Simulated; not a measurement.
# NaCl: stress in a strained cell

NaCl is deformed so: z strained by -1 % at fixed volume. What stress and forces result, by LAPW, PAW and all-electron datasets made for the crystal?

Method: DFT PBE, scalar-relativistic.

**1. Starting point**

The structure is cubic, space group Pm-3m (No. 221). The conventional cell has a = 2.860 Å, b = 2.860 Å, c = 2.860 Å, α = 90.00°, β = 90.00°, γ = 90.00°. Around Na (site symmetry m-3m) lie 8 Cl at 2.48 Å. Around Cl (site symmetry m-3m) lie 8 Na at 2.48 Å.

Coordinates:

```cif
data_structure
_symmetry_space_group_name_H-M 'Pm-3m'
_symmetry_Int_Tables_number 221
_cell_length_a 2.8600
_cell_length_b 2.8600
_cell_length_c 2.8600
_cell_angle_alpha 90.000
_cell_angle_beta 90.000
_cell_angle_gamma 90.000
_cell_volume 23.39
loop_
_atom_site_label
_atom_site_type_symbol
_atom_site_symmetry_multiplicity
_atom_site_Wyckoff_symbol
_atom_site_fract_x
_atom_site_fract_y
_atom_site_fract_z
_atom_site_occupancy
Na1 Na 1 a 0.00000 0.00000 0.00000 1
Cl1 Cl 1 b 0.50000 0.50000 0.50000 1
```

The file gives the conventional cell by its symmetry; the runs use the cell typed in the input.

Atoms are numbered in the order of the input: Na1, Cl2.

**2. After the deformation**

Space group Pm-3m before, P4/mmm after.

**3. LAPW, all electrons**

input.yaml reads:

```yaml
crystal:
  lattice:
    - [2.8744081518, 0.0, 0.0]
    - [0.0, 2.8744081518, 0.0]
    - [0.0, 0.0, 2.8314]
  atoms:
    - { symbol: Na, position: [0.0, 0.0, 0.0] }
    - { symbol: Cl, position: [0.5, 0.5, 0.5] }
kpoints:
  mp_grid: { grid: [8, 8, 8] }
scf:
  occupations: { method: fermi_dirac, width: 0.02 }
hamiltonian:
  xc: pbe
  pseudopotentials: { kind: all_electron, lapw: { basis_error: 0.00025 } }
output:
  forces: true
  stress: true
  eigenvalues: true
```

Output, shortened:

```text
LAPW: plane waves up to 8.185 Å⁻¹, error target 2.5e-4 eV per atom; small_component_spin mean_spin; Na in spheres of 1.261 Å, 9 of its electrons in bands, Dirac shells []; Cl in spheres of 1.216 Å, 15 of its electrons in bands, Dirac shells []
[...]
Pseudopotentials: kind: all_electron
Pseudopotential: Na, LAPW, valence charge 9, Koelling and Harmon's equation, gaussian nucleus
Pseudopotential: Cl, LAPW, valence charge 15, Koelling and Harmon's equation, gaussian nucleus
Functional definition: PBE
[...]
Crystal: 2 atoms, lattice volume = 23.394 Å³
Basis set: ecut = 255.27213885902552 eV, 203 PW (Γ), exchange–correlation at level 2
Bands: 16, of which v1, the nominal top of the filled ones, is band 12 counted from 1 (11 counted from 0)
Symmetry: 16 space group operations
Space group: P4/mmm (ITA 123), of the structure as read, at distance tolerance 2.9e-5 Å
k-points: 75 of 512
[...]
SCF iter   1: F=—  HF=-16979.474283 eV  |F-HF|=—  |Δ(HF+E_count)|=         —  Δρ=3.72e-2  dr2=4.75e-1  ethr=1.98e-3  ⟨swp⟩=2.0  Hψ=8210  notcnv=0
[...]
the basis was enlarged: its passes take 2.3 MiB over the memory plan, 1 of 1 planned eigensolver slots
[...]
SCF iter   6: F=-16979.173326 eV  HF=-16979.173326 eV  |F-HF|=1.25e-7  |Δ(HF+E_count)|=   3.84e-8  Δρ=1.76e-5  dr2=3.70e-8  ethr=5.91e-9  ⟨swp⟩=3.0  Hψ=3776  notcnv=0
[...]
SCF converged after 6 iterations
Free energy (F): -16979.173326 eV
[...]
E sigma→0 (E₀):  -16979.173326 eV
Fermi energy:    12.928875 eV
[...]
--- Forces (eV/Å), atoms counted from 1 ---
  atom   1  Na     0.00000000     0.00000000     0.00000000
  atom   2  Cl     0.00000000    -0.00000000    -0.00000000
[...]
--- Stress (GPa, compression-positive) ---
       63.614375       0.000000       0.000000
        0.000000      63.614375       0.000000
        0.000000       0.000000      67.603622
  P = ⅓ Tr σ = 64.9441 GPa (649.441 kbar)
--- Band table (eV; the first three rows and the last of 75) ---
  k-point 0: bands = ["-234.2902", "-173.1730", "-173.1730", "-173.1678", "-40.2118", "-12.0635", "-12.0635", "-12.0517", "-6.2630", "9.3418", "9.3418", "9.6142", "17.1871", "17.3316", "18.1612", "27.5532"]
[...]
```

Run time: 8.7 s. Hardware: 1 thread, shared host.

This run gives: pressure 64.94 GPa; gap on the k mesh 4.23 eV.

**4. PAW with frozen cores**

Changes to input.yaml since step 3:

```diff
@@ -14,3 +14,3 @@
   xc: pbe
-  pseudopotentials: { kind: all_electron, lapw: { basis_error: 0.00025 } }
+  pseudopotentials: { kind: paw }
 output:
@@ -19 +19,2 @@
   eigenvalues: true
+  efg: { contact_densities: true }
```

Output, shortened:

```text
[...]
Pseudopotentials: kind: paw
Pseudopotential: Na, paw, valence charge 9, recommended cutoff 420 eV (normal)
Pseudopotential: Cl, paw, valence charge 7, recommended cutoff 420 eV (normal)
Functional definition: PBE
[...]
Crystal: 2 atoms, lattice volume = 23.394 Å³
Basis set: ecut = 420 eV, 461 PW (Γ), exchange–correlation on 40×40×40 points (8 copies of the dense FFT grid, shifted against one another)
Bands: 12, of which v1, the nominal top of the filled ones, is band 8 counted from 1 (7 counted from 0)
Symmetry: 16 space group operations
Space group: P4/mmm (ITA 123), of the structure as read, at distance tolerance 2.9e-5 Å
k-points: 75 of 512
[...]
SCF iter   1: F=—  HF=-2566.982912 eV  |F-HF|=—  |Δ(HF+E_count)|=         —  Δρ=1.04e-3  dr2=1.67e-4  ethr=1.77e-3  ⟨swp⟩=6.8  Hψ=5726  notcnv=0
[...]
Fermi energy:    12.559443 eV
[...]
--- Forces (eV/Å), atoms counted from 1 ---
  atom   1  Na     0.00000000     0.00000000     0.00000000
  atom   2  Cl     0.00000000    -0.00000000    -0.00000000
[...]
--- Stress (GPa, compression-positive) ---
       63.594343       0.000000       0.000000
        0.000000      63.594343       0.000000
        0.000000       0.000000      67.582700
  P = ⅓ Tr σ = 64.9238 GPa (649.238 kbar)
--- PAW observables at the nuclei: V_zz in 10²¹ V/m², potentials from the cell's mean, atoms counted from 1 ---
  atom   1  Na V_zz =    +0.095233   η = 0.0000   by run symmetry: allowed
            electrostatic potential = -983.187260 V   contact ρ = 5905.649792 e/Å³
  atom   2  Cl V_zz =    -0.879596   η = 0.0000   by run symmetry: allowed
            electrostatic potential = -1780.953134 V   contact ρ = 24092.564936 e/Å³
--- Band table (eV; the first three rows and the last of 75) ---
  k-point 0: bands = ["-40.5617", "-12.4106", "-12.4106", "-12.3990", "-6.6300", "8.9720", "8.9720", "9.2444", "16.8159", "16.9605", "17.7963", "27.1777"]
[...]
```

Run time: 2.2 s. Hardware: 1 thread, shared host.

This run gives: pressure 64.92 GPa; gap on the k mesh 4.23 eV; Vzz Na1 0.10 (η = 0.00), Cl2 -0.88 (η = 0.00) (10²¹ V/m²).

**5. Datasets made for this crystal**

Changes to input.yaml since step 4:

```diff
@@ -14,3 +14,3 @@
   xc: pbe
-  pseudopotentials: { kind: paw }
+  pseudopotentials: { kind: all_electron, datasets: crystal }
 output:
```

Output, shortened:

```text
[...]
Pseudopotentials: kind: all_electron
Pseudopotential: Na, paw, valence charge 9, recommended cutoff 280 eV (normal), Koelling and Harmon's equation, gaussian nucleus
Pseudopotential: Cl, paw, valence charge 7, recommended cutoff 280 eV (normal), Koelling and Harmon's equation, gaussian nucleus
Functional definition: PBE
[...]
Crystal: 2 atoms, lattice volume = 23.394 Å³
Basis set: ecut = 280 eV, 251 PW (Γ), exchange–correlation on 32×32×32 points (8 copies of the dense FFT grid, shifted against one another)
Bands: 12, of which v1, the nominal top of the filled ones, is band 8 counted from 1 (7 counted from 0)
Symmetry: 16 space group operations
Space group: P4/mmm (ITA 123), of the structure as read, at distance tolerance 2.9e-5 Å
k-points: 75 of 512
[...]
--- Forces (eV/Å), atoms counted from 1 ---
  atom   1  Na    -0.00000000     0.00000000     0.00000000
  atom   2  Cl     0.00000000    -0.00000000    -0.00000000
[...]
--- Stress (GPa, compression-positive) ---
       63.616900       0.000000       0.000000
        0.000000      63.616900       0.000000
        0.000000       0.000000      67.605969
  P = ⅓ Tr σ = 64.9466 GPa (649.466 kbar)
--- PAW observables at the nuclei: V_zz in 10²¹ V/m², potentials from the cell's mean, atoms counted from 1 ---
  atom   1  Na V_zz =    +0.097753   η = 0.0000   by run symmetry: allowed
            electrostatic potential = -983.045979 V   contact ρ = 5908.467903 e/Å³
  atom   2  Cl V_zz =    -0.861597   η = 0.0000   by run symmetry: allowed
            electrostatic potential = -1780.618091 V   contact ρ = 24117.427826 e/Å³
--- Band table (eV; the first three rows and the last of 75) ---
  k-point 0: bands = ["-40.2116", "-12.0633", "-12.0633", "-12.0515", "-6.2629", "9.3419", "9.3419", "9.6143", "17.1874", "17.3318"]
[...]
```

Run time: 6.6 s. Hardware: 1 thread, shared host.

This run gives: pressure 64.95 GPa; gap on the k mesh 4.23 eV; Vzz Na1 0.10 (η = 0.00), Cl2 -0.86 (η = 0.00) (10²¹ V/m²).

**6. Stress and forces compared**

Stress (GPa, compression positive):

```tsv
method	xx	yy	zz	yz	xz	xy
LAPW	63.61	63.61	67.60	0.00	0.00	0.00
PAW	63.59	63.59	67.58	0.00	0.00	0.00
crystal datasets	63.62	63.62	67.61	0.00	0.00	0.00
```

| method | pressure (GPa) | gap on the k mesh (eV) | Vzz Na1 (10²¹ V/m²) | Vzz Cl2 (10²¹ V/m²) | SCF cycles, all passes | time |
| --- | --- | --- | --- | --- | --- | --- |
| LAPW | 64.94 | 4.23 | – | – | 6 | 8.7 s |
| PAW | 64.92 | 4.23 | 0.10 | -0.88 | 6 | 2.2 s |
| crystal datasets | 64.95 | 4.23 | 0.10 | -0.86 | 8 | 6.6 s |

**7. Results**

```
                                 quantity                                              value
                                 pressure  LAPW 64.94, PAW 64.92, crystal datasets 64.95 GPa
largest shear or deviatoric stress (LAPW)                                           2.66 GPa
```

What this shows: The largest part of the stress beyond the pressure is 2.66 GPa in size, in the zz component; the atoms are carried along and not relaxed. No run of the undeformed cell stands beside it, so the pressure holds what the given cell had before the change. PAW: stress within 0.02 GPa of LAPW. Crystal datasets: stress within 0.01 GPa of LAPW.
